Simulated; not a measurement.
**Zr2Ru3: a trial structure relaxed**

Where does this trial cell of Zr2Ru3 go when cell and atoms are let free?

Computed with an electronic-structure code (DFT PBE, scalar-relativistic, plane waves, PAW, unless a step's input says otherwise).

## 1. The starting structure

Symmetry: Pm-3m, No. 221, cubic system. Conventional cell: a = 4.202 Å, b = 4.202 Å, c = 4.202 Å, α = 90.00°, β = 90.00°, γ = 90.00°. Zr (site symmetry m-3m) has 12 Ru at 2.97 Å as nearest neighbours. Zr (site symmetry m-3m) is surrounded by 6 Ru at 2.10 Å. Around Ru (site symmetry 4/mmm) lie 2 Zr at 2.10 Å.

Structure file:

```
CELL_PARAMETERS angstrom
4.20223 0.00000 0.00000
0.00000 4.20223 0.00000
0.00000 0.00000 4.20223
ATOMIC_POSITIONS crystal
Zr 0.50000 0.50000 0.50000
Zr 0.00000 0.00000 0.00000
Ru 0.50000 0.00000 0.00000
Ru 0.00000 0.50000 0.00000
Ru 0.00000 0.00000 0.50000
```

A structure generator made this guess: species swapped into a database cell of Tl2F3 (Pm-3m, No. 221), with Zr on the Tl sites and Ru on the F sites. The dimensions are guesses.

## 2. Probe: one point on a coarse mesh

input.yaml reads:

```yaml
crystal:
  lattice:
    - [4.20223132, 0.0, 0.0]
    - [0.0, 4.20223132, 0.0]
    - [0.0, 0.0, 4.20223132]
  atoms:
    - { symbol: Zr, position: [0.5, 0.5, 0.5] }
    - { symbol: Zr, position: [0.0, 0.0, 0.0] }
    - { symbol: Ru, position: [0.5, 0.0, 0.0] }
    - { symbol: Ru, position: [0.0, 0.5, 0.0] }
    - { symbol: Ru, position: [0.0, 0.0, 0.5] }
basis:
  ecutwfc: 420
kpoints:
  mp_grid: { grid: [4, 4, 4] }
hamiltonian:
  xc: pbe
scf:
  occupations: { method: gaussian, width: 0.1 }
  lower_state_search: "off"
output:
  forces: true
  stress: true
  eigenvalues: true
```

Launch:

```sh
> dft run input.yaml --threads 1 --pin off --max-ram 2048MiB --backend cpu --events-out ev --progress --plain --runs-dir out
```

Standard output (excerpt; [...] marks lines left out):

```text
[...]
SCF converged after 7 iterations
Free energy (F): -25993.312441 eV
[...]
E sigma→0 (E₀):  -25993.305430 eV
Entropy (-TS):   -0.014022 eV (-2.804 meV/atom)
Fermi energy:    21.883620 eV
[...]
--- Forces (eV/Å), atoms counted from 1 ---
  atom   1  Zr     0.00000000    -0.00000000    -0.00000000
  atom   2  Zr    -0.00000000    -0.00000000     0.00000000
  atom   3  Ru    -0.00000000    -0.00000000    -0.00000000
  atom   4  Ru     0.00000000     0.00000000     0.00000000
  atom   5  Ru     0.00000000     0.00000000     0.00000000
[...]
--- Stress (GPa, compression-positive) ---
       82.157351       0.000000       0.000000
       -0.000000      82.157351       0.000000
       -0.000000       0.000000      82.157351
  P = ⅓ Tr σ = 82.1574 GPa (821.574 kbar)
--- Band table (eV; the first three rows and the last of 10) ---
[...]
```

It took 1.5 s on 1 thread of Intel Xeon Platinum 8488C (Sapphire Rapids), shared host; peak memory 0.46 GiB.

From the probe: pressure 82.2 GPa, largest force 0.00 eV/Å, gap on this mesh none (metal). A guess like this is first relaxed loosely on the coarse mesh.

## 3. Rough relaxation on the coarse mesh

Edit input.yaml of step 2 so:

```diff
@@ -24 +24,6 @@
   eigenvalues: true
+relax:
+  adjacent_minimum: "off"
+  f_tol: 0.04
+  max_steps: 70
+  cell: { stress_tol: 0.4 }
```

Launch:

```sh
> dft run input.yaml --threads 1 --pin off --max-ram 2048MiB --backend cpu --events-out ev --progress --plain --runs-dir out
```

Standard output:

```text
Warning: RAYON_NUM_THREADS=1 ignored (pool sized by the plan → 1); use --threads N
Engine: dft, x86_64-unknown-linux-gnu
Pseudopotentials: kind: paw
Pseudopotential: Zr, paw, valence charge 12, recommended cutoff 420 eV (normal), Zr.paw
Pseudopotential: Ru, paw, valence charge 16, recommended cutoff 420 eV (normal), Ru.paw
Functional definition: PBE
  parameter kappa = 0.804
  parameter beta = 0.06672455060314922
  exchange = pbe_x(kappa = kappa, mu = beta*pi^2/3)
  correlation = pbe_c(beta = beta)
Crystal: 5 atoms, lattice volume = 74.206 Å³
Basis set: ecut = 420 eV, 1419 PW (Γ), exchange–correlation on 60×60×60 points (8 copies of the dense FFT grid, shifted against one another)
Bands: 44, of which v1, the nominal top of the filled ones, is band 36 counted from 1 (35 counted from 0)
Symmetry: 48 space group operations
Space group: Pm-3m (ITA 221), of the structure as read, at distance tolerance 4.2e-5 Å
k-points: 10 of 64
Non-local potential: Zr, projectors of the file, l = 0: 3, l = 1: 2, l = 2: 2, l = 3: 2
Non-local potential: Ru, projectors of the file, l = 0: 3, l = 1: 2, l = 2: 2, l = 3: 1
PAW form: soft (Blöchl's): semilocal exchange-correlation on the pseudo side does not see the compensation charge
PAW one-centre angular grid: Zr, 590 points (default); XC on 64 Gauss nodes
PAW one-centre angular grid: Ru, 590 points (default); XC on 64 Gauss nodes
Initial density: superposition of atomic densities (neutral atoms: chi_scale 0, normalization atom), corrected by the library's trained network
Initial wavefunctions: pseudopotential atomic-orbital guess
Functional: x = pbe(κ = 0.804, μ = 0.2195149727645171), c = pbe(β = 0.06672455060314922)
SCF iter   1: F=—  HF=-25993.561519 eV  |F-HF|=—  |Δ(HF+E_count)|=         —  Δρ=3.66e-2  dr2=8.74e-1  ethr=1.77e-3  ⟨swp⟩=5.1  Hψ=1470  notcnv=0
preconditioner: auto → Kerker (q_TF=auto, 2.715 Å⁻¹)  [metal: Δε(μ)=0.087 eV  Ē_g=11.959 eV  σ=0.100 eV  W_gap=0.45  n_scr=26 (ndim 8)  ℏωp=28.6 eV  f_vac=0.000  D(μ)=2.63/eV (n_scr^D=18)]
SCF iter   2: F=—  HF=-25993.383340 eV  |F-HF|=—  |Δ(HF+E_count)|=   1.78e-1  Δρ=1.67e-2  dr2=2.40e-1  ethr=1.21e-3  ⟨swp⟩=1.9  Hψ=550  notcnv=0  defer=14
SCF iter   3: F=—  HF=-25993.313156 eV  |F-HF|=—  |Δ(HF+E_count)|=   7.02e-2  Δρ=2.71e-3  dr2=8.78e-3  ethr=3.33e-4  ⟨swp⟩=2.0  Hψ=616  notcnv=0  defer=14
SCF iter   4: F=—  HF=-25993.312078 eV  |F-HF|=—  |Δ(HF+E_count)|=   1.08e-3  Δρ=4.38e-4  dr2=1.99e-4  ethr=1.22e-5  ⟨swp⟩=1.6  Hψ=535  notcnv=0  defer=17
SCF iter   5: F=—  HF=-25993.312061 eV  |F-HF|=—  |Δ(HF+E_count)|=   1.77e-5  Δρ=9.55e-5  dr2=1.15e-5  ethr=2.76e-7  ⟨swp⟩=2.0  Hψ=703  notcnv=0  defer=17
SCF iter   6: F=—  HF=-25993.312441 eV  |F-HF|=—  |Δ(HF+E_count)|=   3.80e-4  Δρ=2.49e-5  dr2=5.73e-7  ethr=1.60e-8  ⟨swp⟩=2.0  Hψ=683  notcnv=0  defer=18
SCF iter   7: F=-25993.312441 eV  HF=-25993.312441 eV  |F-HF|=1.70e-8  |Δ(HF+E_count)|=   7.22e-8  Δρ=5.59e-6  dr2=2.91e-8  ethr=1.39e-10  ⟨swp⟩=9.1  Hψ=1842  notcnv=0
SCF 1 converged in 7 iterations: F = -25993.312441 eV  dr2 = 2.91e-8
relax step   1: F+E_penalty+E_count = -25993.31244108 eV  Δ(F+E_penalty+E_count) = +0.000e0 eV  max|allowed force component| = 2.601e-29 eV/Å  Δτ_max = 0.0000 Å  P = +82.157 GPa  Ω = 74.206 Å³  (7 SCF iters, dr2 threshold 1.00e-7 eV, accepted)
Crystal: 5 atoms, lattice volume = 85.596 Å³
Basis set: ecut = 420 eV, 1743 PW (Γ), exchange–correlation on 60×60×60 points (8 copies of the dense FFT grid, shifted against one another)
Initial density: handed on by an earlier stage of this run
Initial wavefunctions: those handed on with the density
iter 1 solved again at ethr=6.36e-4 eV; its pass at ethr=3.10e-3 eV (dr2=4.58e-1 eV) is discarded
SCF iter   1: F=—  HF=-25997.267858 eV  |F-HF|=—  |Δ(HF+E_count)|=         —  Δρ=1.63e-2  dr2=4.62e-1  ethr=6.36e-4  ⟨swp⟩=1.0  Hψ=2125  notcnv=0
preconditioner: auto → Resta (q_TF=auto, 2.651 Å⁻¹)  ε∞=24.1  [insulator: Δε(μ)=0.197 eV  Ē_g=4.725 eV  σ=0.100 eV  W_gap=0.83  n_scr=26 (ndim 8)  ℏωp=22.7 eV  f_vac=0.000  D(μ)=2.50/eV (n_scr^D=18)  ε∞_Penn≈24.1]
SCF iter   2: F=—  HF=-25997.181008 eV  |F-HF|=—  |Δ(HF+E_count)|=   8.68e-2  Δρ=7.96e-3  dr2=1.14e-1  ethr=6.36e-4  ⟨swp⟩=2.0  Hψ=652  notcnv=0
SCF iter   3: F=—  HF=-25997.152944 eV  |F-HF|=—  |Δ(HF+E_count)|=   2.81e-2  Δρ=1.98e-3  dr2=2.23e-3  ethr=1.58e-4  ⟨swp⟩=2.0  Hψ=655  notcnv=0
SCF iter   4: F=—  HF=-25997.152519 eV  |F-HF|=—  |Δ(HF+E_count)|=   4.26e-4  Δρ=4.47e-4  dr2=1.85e-4  ethr=3.10e-6  ⟨swp⟩=2.5  Hψ=825  notcnv=0
SCF iter   5: F=—  HF=-25997.152870 eV  |F-HF|=—  |Δ(HF+E_count)|=   3.51e-4  Δρ=1.41e-4  dr2=1.76e-5  ethr=2.57e-7  ⟨swp⟩=2.1  Hψ=569  notcnv=0
SCF iter   6: F=—  HF=-25997.152869 eV  |F-HF|=—  |Δ(HF+E_count)|=   1.44e-6  Δρ=3.39e-5  dr2=1.03e-6  ethr=2.44e-8  ⟨swp⟩=2.1  Hψ=643  notcnv=0
SCF iter   7: F=-25997.152869 eV  HF=-25997.152869 eV  |F-HF|=2.06e-9  |Δ(HF+E_count)|=   2.02e-8  Δρ=8.52e-6  dr2=3.32e-8  ethr=6.94e-10  ⟨swp⟩=6.3  Hψ=1493  notcnv=0
the search or the solves at the SCF's close seem to have found levels that the self-consistency loop had missed (the run counts 1). By its estimate they hold under 1e-12 electrons; where the run keeps them, the occupations were computed again with them
SCF 2 converged in 7 iterations: F = -25997.152869 eV  dr2 = 3.32e-8
relax step   2: F+E_penalty+E_count = -25997.15286880 eV  Δ(F+E_penalty+E_count) = -3.840e0 eV  max|allowed force component| = 2.179e-29 eV/Å  Δτ_max = 0.0000 Å  P = +32.025 GPa  Ω = 85.596 Å³  energy of the carried Pulay correction = -9.382e-3 eV  (7 SCF iters, dr2 threshold 5.00e-7 eV, accepted)
Crystal: 5 atoms, lattice volume = 94.871 Å³
Basis set: ecut = 420 eV, 1863 PW (Γ), exchange–correlation on 60×60×60 points (8 copies of the dense FFT grid, shifted against one another)
iter 1 solved again at ethr=2.73e-4 eV; its pass at ethr=3.10e-3 eV (dr2=1.96e-1 eV) is discarded
SCF iter   1: F=—  HF=-25998.391833 eV  |F-HF|=—  |Δ(HF+E_count)|=         —  Δρ=1.41e-2  dr2=2.05e-1  ethr=2.73e-4  ⟨swp⟩=1.5  Hψ=1902  notcnv=0
preconditioner: auto → Kerker (q_TF=auto, 2.606 Å⁻¹)  [metal: Δε(μ)=0.032 eV  Ē_g=4.153 eV  σ=0.100 eV  W_gap=0.17  n_scr=26 (ndim 8)  ℏωp=21.6 eV  f_vac=0.000  D(μ)=8.59/eV (n_scr^D=92)]
SCF iter   2: F=—  HF=-25998.358516 eV  |F-HF|=—  |Δ(HF+E_count)|=   3.33e-2  Δρ=7.24e-3  dr2=4.29e-2  ethr=2.73e-4  ⟨swp⟩=2.0  Hψ=512  notcnv=0
SCF iter   3: F=—  HF=-25998.349335 eV  |F-HF|=—  |Δ(HF+E_count)|=   9.18e-3  Δρ=1.17e-3  dr2=1.37e-3  ethr=5.95e-5  ⟨swp⟩=2.0  Hψ=564  notcnv=0
SCF iter   4: F=—  HF=-25998.349070 eV  |F-HF|=—  |Δ(HF+E_count)|=   2.65e-4  Δρ=3.35e-4  dr2=8.95e-5  ethr=1.90e-6  ⟨swp⟩=2.1  Hψ=782  notcnv=0
SCF iter   5: F=—  HF=-25998.348997 eV  |F-HF|=—  |Δ(HF+E_count)|=   7.27e-5  Δρ=1.15e-4  dr2=1.32e-5  ethr=1.24e-7  ⟨swp⟩=2.3  Hψ=683  notcnv=0
SCF iter   6: F=-25998.348996 eV  HF=-25998.348996 eV  |F-HF|=2.25e-8  |Δ(HF+E_count)|=   1.24e-6  Δρ=2.37e-5  dr2=4.49e-7  ethr=6.94e-10  ⟨swp⟩=3.8  Hψ=1835  notcnv=0
the search or the solves at the SCF's close seem to have found levels that the self-consistency loop had missed (the run counts 1). By its estimate they hold under 1e-12 electrons; where the run keeps them, the occupations were computed again with them
SCF 3 converged in 6 iterations: F = -25998.348996 eV  dr2 = 4.49e-7
relax step   3: F+E_penalty+E_count = -25998.34899597 eV  Δ(F+E_penalty+E_count) = -1.196e0 eV  max|allowed force component| = 9.361e-30 eV/Å  Δτ_max = 0.0000 Å  P = +11.232 GPa  Ω = 94.871 Å³  energy of the carried Pulay correction = -1.610e-2 eV  (6 SCF iters, dr2 threshold 5.00e-7 eV, accepted)
[... 11 lines left out ...]
relax step   4: F+E_penalty+E_count = -25998.57757305 eV  Δ(F+E_penalty+E_count) = -2.286e-1 eV  max|allowed force component| = 4.123e-29 eV/Å  Δτ_max = 0.0000 Å  P = +1.745 GPa  Ω = 100.761 Å³  energy of the carried Pulay correction = -2.000e-2 eV  (6 SCF iters, dr2 threshold 5.00e-7 eV, accepted)
[... 11 lines left out ...]
relax step   5: F+E_penalty+E_count = -25998.58347388 eV  Δ(F+E_penalty+E_count) = -5.901e-3 eV  max|allowed force component| = 8.556e-30 eV/Å  Δτ_max = 0.0000 Å  P = +0.095 GPa  Ω = 101.925 Å³  energy of the carried Pulay correction = -2.074e-2 eV  (6 SCF iters, dr2 threshold 5.00e-7 eV, accepted)
[... 11 lines left out ...]
relax step   6: F+E_penalty+E_count = -25998.65150398 eV  Δ(F+E_penalty+E_count) = -6.803e-2 eV  max|allowed force component| = 5.022e-30 eV/Å  Δτ_max = 0.0000 Å  P = +1.313 GPa  Ω = 101.925 Å³  stress off target by 1.31e0 GPa  SCF on the basis re-selected at this cell (its energy is not comparable with the rows above)  (6 SCF iters)
[... 15 lines left out ...]
relax step   7: F+E_penalty+E_count = -25998.65549244 eV  Δ(F+E_penalty+E_count) = -3.988e-3 eV  max|allowed force component| = 3.524e-29 eV/Å  Δτ_max = 0.0000 Å  P = +0.173 GPa  Ω = 102.865 Å³  energy of the carried Pulay correction = -3.465e-4 eV  (6 SCF iters, dr2 threshold 5.00e-7 eV, accepted)
iter 1 solved again at ethr=1.97e-7 eV; its pass at ethr=3.10e-3 eV (dr2=1.42e-4 eV) is discarded
SCF iter   1: F=—  HF=-25998.655506 eV  |F-HF|=—  |Δ(HF+E_count)|=         —  Δρ=2.24e-5  dr2=9.59e-8  ethr=1.97e-7  ⟨swp⟩=3.0  Hψ=2576  notcnv=0
eigensolver tolerance schedule: the retry pair's looser diagonalisation over-reported the residual by 1479.40 of it (diagonalisation noise at 0.10 of the residual, at the tolerance the schedule requests for it); recorded, not acted on — ethr = c·dr2/N_el stays at c = 1.0e-1
preconditioner: auto → Resta (q_TF=auto, 2.571 Å⁻¹)  ε∞=31.2  [insulator: Δε(μ)=0.177 eV  Ē_g=3.766 eV  σ=0.100 eV  W_gap=0.76  n_scr=26 (ndim 8)  ℏωp=20.7 eV  f_vac=0.000  D(μ)=4.79/eV (n_scr^D=32)  ε∞_Penn≈31.2]
SCF iter   2: F=—  HF=-25998.655743 eV  |F-HF|=—  |Δ(HF+E_count)|=   2.37e-4  Δρ=1.13e-5  dr2=1.82e-8  ethr=1.33e-10  ⟨swp⟩=2.9  Hψ=896  notcnv=0
SCF iter   3: F=—  HF=-25998.655743 eV  |F-HF|=—  |Δ(HF+E_count)|=   1.36e-7  Δρ=5.48e-6  dr2=4.68e-9  ethr=2.52e-11  ⟨swp⟩=1.2  Hψ=442  notcnv=0
iter 4 did not close the SCF: its close was put off for the readings that it lacked (scf_convergence_deferred on its scf_iter line)
SCF iter   4: F=-25998.655743 eV  HF=-25998.655743 eV  |F-HF|=7.28e-12  |Δ(HF+E_count)|=   3.96e-8  Δρ=3.28e-7  dr2=6.73e-11  ethr=6.50e-12  ⟨swp⟩=2.8  Hψ=815  notcnv=0
iter 5 did not close the SCF: its close was put off for the readings that it lacked (scf_convergence_deferred on its scf_iter line)
SCF iter   5: F=-25998.655743 eV  HF=-25998.655743 eV  |F-HF|=1.09e-11  |Δ(HF+E_count)|=  3.64e-12  Δρ=1.10e-7  dr2=1.44e-11  ethr=1.00e-12  ⟨swp⟩=1.0  Hψ=440  notcnv=0
iter 6 did not close the SCF: its close was put off for the readings that it lacked (scf_convergence_deferred on its scf_iter line)
SCF iter   6: F=-25998.655743 eV  HF=-25998.655743 eV  |F-HF|=3.64e-12  |Δ(HF+E_count)|=  1.09e-11  Δρ=2.59e-8  dr2=6.67e-13  ethr=1.00e-12  ⟨swp⟩=1.0  Hψ=440  notcnv=0
iter 7 did not close the SCF: its close was put off for the readings that it lacked (scf_convergence_deferred on its scf_iter line)
SCF iter   7: F=-25998.655743 eV  HF=-25998.655743 eV  |F-HF|=3.64e-12  |Δ(HF+E_count)|=    0.00e0  Δρ=1.14e-8  dr2=4.53e-14  ethr=1.00e-12  ⟨swp⟩=1.0  Hψ=440  notcnv=0
SCF iter   8: F=-25998.655743 eV  HF=-25998.655743 eV  |F-HF|=3.64e-12  |Δ(HF+E_count)|=    0.00e0  Δρ=2.89e-9  dr2=3.74e-15  ethr=1.00e-12  ⟨swp⟩=1.0  Hψ=920  notcnv=0
SCF 8 converged in 8 iterations: F = -25998.655743 eV  dr2 = 3.74e-15
relax step   8: F+E_penalty+E_count = -25998.65574268 eV  Δ(F+E_penalty+E_count) = -2.502e-4 eV  max|allowed force component| = 6.837e-29 eV/Å  Δτ_max = 0.0000 Å  P = +0.167 GPa  Ω = 102.865 Å³  stress off target by 1.67e-1 GPa  SCF on the basis re-selected at this cell (its energy is not comparable with the rows above)  (8 SCF iters)
basis re-selected at this cell: Δ(F+E_penalty+E_count) = -2.502e-4 eV, ΔP = -0.006 GPa vs the last step (what re-selecting the basis moved, of the pressure what is left beyond the Pulay correction that the steps carried, after the strain that the cell walked since its last selection, with what the two solves' SCF thresholds leave and, on support functions, any second-order correction that the steps lacked; it is no measure of the basis error at this ecutwfc). This SCF's stress stands 1.67e-1 GPa from its target on what of the cell is left free (relax.cell.stress_tol is 4.00e-1 GPa) and its largest allowed force component is 6.84e-29 eV/Å (relax.f_tol is 4.00e-2 eV/Å): within both
SCF converged after 8 iterations
Free energy (F): -25998.655743 eV
Harris-Foulkes:  -25998.655743 eV  (|F-HF|=3.64e-12)
Internal energy: -25998.631802 eV  (E = F + TS)
E sigma→0 (E₀):  -25998.643772 eV
Entropy (-TS):   -0.023940 eV (-4.788 meV/atom)
Fermi energy:    14.524827 eV
--- Per-component energies (eV) ---
  E_band       = -721.473250
  E_kinetic    = 2220.675192
  E_local      = -7182.677769  (includes V_loc(G=0)·N_el)
  E_nonlocal   = 1202.243622
  E_hartree    = 2484.251070
  E_xc         = -891.636268
  E_vxc        = -1094.784127  (∫ρ·V_xc dr)
  E_paw        = -16296.717171  (= ΣΔE_a)
  E_vpaw       = -835.431836  (= ΣTr[D̂ρ^β])
  E_aug_tail   = -0.000474  (compensation charges beyond the density's cutoff)
  E_ewald      = -7534.770004
  E_smearing   = -0.023940  (= −TS)
  E_closure    = 0.000000  (closes the sum)
  Σ components = -25998.655743   (vs F -25998.655743, Δ=0.00e0)
--- Forces (eV/Å), atoms counted from 1 ---
  atom   1  Zr     0.00000000    -0.00000000    -0.00000000
  atom   2  Zr    -0.00000000    -0.00000000     0.00000000
  atom   3  Ru    -0.00000000     0.00000000    -0.00000000
  atom   4  Ru    -0.00000000     0.00000000    -0.00000000
  atom   5  Ru    -0.00000000     0.00000000     0.00000000
  max |Σ_I F_I| component: 7.89e-29 eV/Å
--- Stress (GPa, compression-positive) ---
        0.167168      -0.000000      -0.000000
       -0.000000       0.167168      -0.000000
       -0.000000      -0.000000       0.167168
  P = ⅓ Tr σ = 0.1672 GPa (1.672 kbar)
--- Band table (eV; the first three rows and the last of 10) ---
  k-point 0: bands = ["-57.3487", "-57.3341", "-57.3341", "-35.3699", "-33.1086", "-27.7662", "-27.7662", "-27.7662", "-27.2825", "-27.2825", "-27.2825", "-27.2751", "-27.2751", "-27.2751", "-13.2509", "-13.2509", "-13.2509", "-11.2203", "-11.2203", "-11.2203", "9.2449", "10.1115", "10.1115", "10.1115", "10.6798", "10.6798", "11.7256", "11.7256", "12.0648", "13.3279", "13.3279", "13.3279", "14.8201", "14.8201", "14.8201", "15.1235", "16.1319", "16.1319", "16.7716", "16.7716", "16.7716", "17.2554", "17.2554", "17.2554"]
  k-point 1: bands = ["-57.3467", "-57.3358", "-57.3341", "-35.3698", "-33.1477", "-27.7646", "-27.7646", "-27.6745", "-27.2852", "-27.2822", "-27.2822", "-27.2767", "-27.2767", "-27.2753", "-13.2553", "-13.2512", "-13.2512", "-11.4106", "-11.2268", "-11.2268", "9.7663", "10.2069", "10.5345", "10.5345", "10.7169", "11.2733", "11.8683", "12.0537", "12.4798", "13.1335", "13.5440", "13.5440", "13.9137", "13.9137", "14.8044", "14.8207", "14.8936", "15.8809", "15.8809", "16.1428", "16.3909", "17.2384", "18.3245", "18.6112"]
  k-point 2: bands = ["-57.3438", "-57.3385", "-57.3341", "-35.3698", "-33.1858", "-27.7629", "-27.7629", "-27.5814", "-27.2895", "-27.2816", "-27.2816", "-27.2787", "-27.2787", "-27.2756", "-13.2598", "-13.2515", "-13.2515", "-11.5975", "-11.2334", "-11.2334", "10.3141", "10.7481", "10.7613", "11.0851", "11.2202", "11.2202", "11.9837", "12.5592", "12.8758", "12.8758", "12.9304", "13.3716", "13.8671", "13.8671", "14.2748", "14.4149", "14.8213", "15.3211", "15.3211", "16.1220", "16.1548", "17.2249", "17.6666", "18.0147"]
  k-point 9: bands = ["-57.3385", "-57.3385", "-57.3385", "-35.3694", "-33.3337", "-27.6670", "-27.6670", "-27.4164", "-27.3175", "-27.3175", "-27.3175", "-27.2465", "-27.2465", "-27.2465", "-13.2560", "-13.2560", "-13.2560", "-11.6237", "-11.6237", "-11.6237", "11.4704", "11.4704", "11.4704", "11.5674", "12.9108", "12.9108", "12.9108", "13.5534", "13.5534", "13.5534", "13.9032", "13.9032", "13.9045", "13.9045", "13.9045", "14.8452", "14.8452", "14.8452", "15.8633", "15.8633", "15.8633", "16.0997", "16.9339", "16.9339"]
--- Relaxed structure (6 steps of the walk, 6 accepted, 2 SCFs on fresh bases) ---
  F+E_penalty+E_count = -25998.65574268 eV   max|allowed force component| = 6.837e-29 eV/Å   (the final SCF, on the basis selected at the relaxed cell)
  cell:  # Å, volume = 102.8650 Å³
    - [4.685498699283723, 6.26729702736013e-33, -1.2197556314452493e-33]
    - [6.179025238242377e-34, 4.685498699283723, 2.5679065925163143e-34]
    - [-9.629649721936181e-34, 0.0, 4.685498699283724]
  atoms:
    - { symbol: Zr, position: [0.49999999999999994, 0.49999999999999994, 0.5] }
    - { symbol: Zr, position: [-1.20545410368773e-36, 4.057964309723437e-37, -1.4322226974302025e-37] }
    - { symbol: Ru, position: [0.49999999999999994, 1.062231833901979e-36, -2.028982154643648e-37] }
    - { symbol: Ru, position: [-2.369135045341532e-36, 0.49999999999999994, 2.7450935033413214e-37] }
    - { symbol: Ru, position: [-3.682005851261314e-36, 5.8482426809015805e-37, 0.5] }
```

It took 15 s on 1 thread of Intel Xeon Platinum 8488C (Sapphire Rapids), shared host; peak memory 0.51 GiB.

Step by step:

| step | E - E(step 1) (eV/cell) | largest force component (eV/Å) | pressure (GPa) | volume (Å³) |
| --- | --- | --- | --- | --- |
| 1 | 0.0000 | 0.0000 | 82.16 | 74.21 |
| 2 | -3.8404 | 0.0000 | 32.02 | 85.60 |
| 3 | -5.0366 | 0.0000 | 11.23 | 94.87 |
| 4 | -5.2651 | 0.0000 | 1.75 | 100.76 |
| 5 | -5.2710 | 0.0000 | 0.10 | 101.92 |
| 6 | -5.3391 | 0.0000 | 1.31 | 101.92 |
| 7 | -5.3431 | 0.0000 | 0.17 | 102.86 |
| 8 | -5.3433 | 0.0000 | 0.17 | 102.86 |

Step 1 is the start. Steps 6, 8 each repeat the geometry before them on a plane-wave basis chosen anew, so the energy can jump there without any move.

|  | before | after | change |
| --- | --- | --- | --- |
| a (Å) | 4.202 | 4.685 | +11.5 % |
| b (Å) | 4.202 | 4.685 | +11.5 % |
| c (Å) | 4.202 | 4.685 | +11.5 % |
| volume (Å³/atom) | 14.84 | 20.57 | +38.6 % |
| shortest distance (Å) | 2.101 | 2.343 | +11.5 % |
| space group (0.01 Å) | Pm-3m | Pm-3m | same |

The run keeps the 48 symmetry operations of the start, so it could not have lowered the symmetry.

(Part 1 of 3 ends here.)
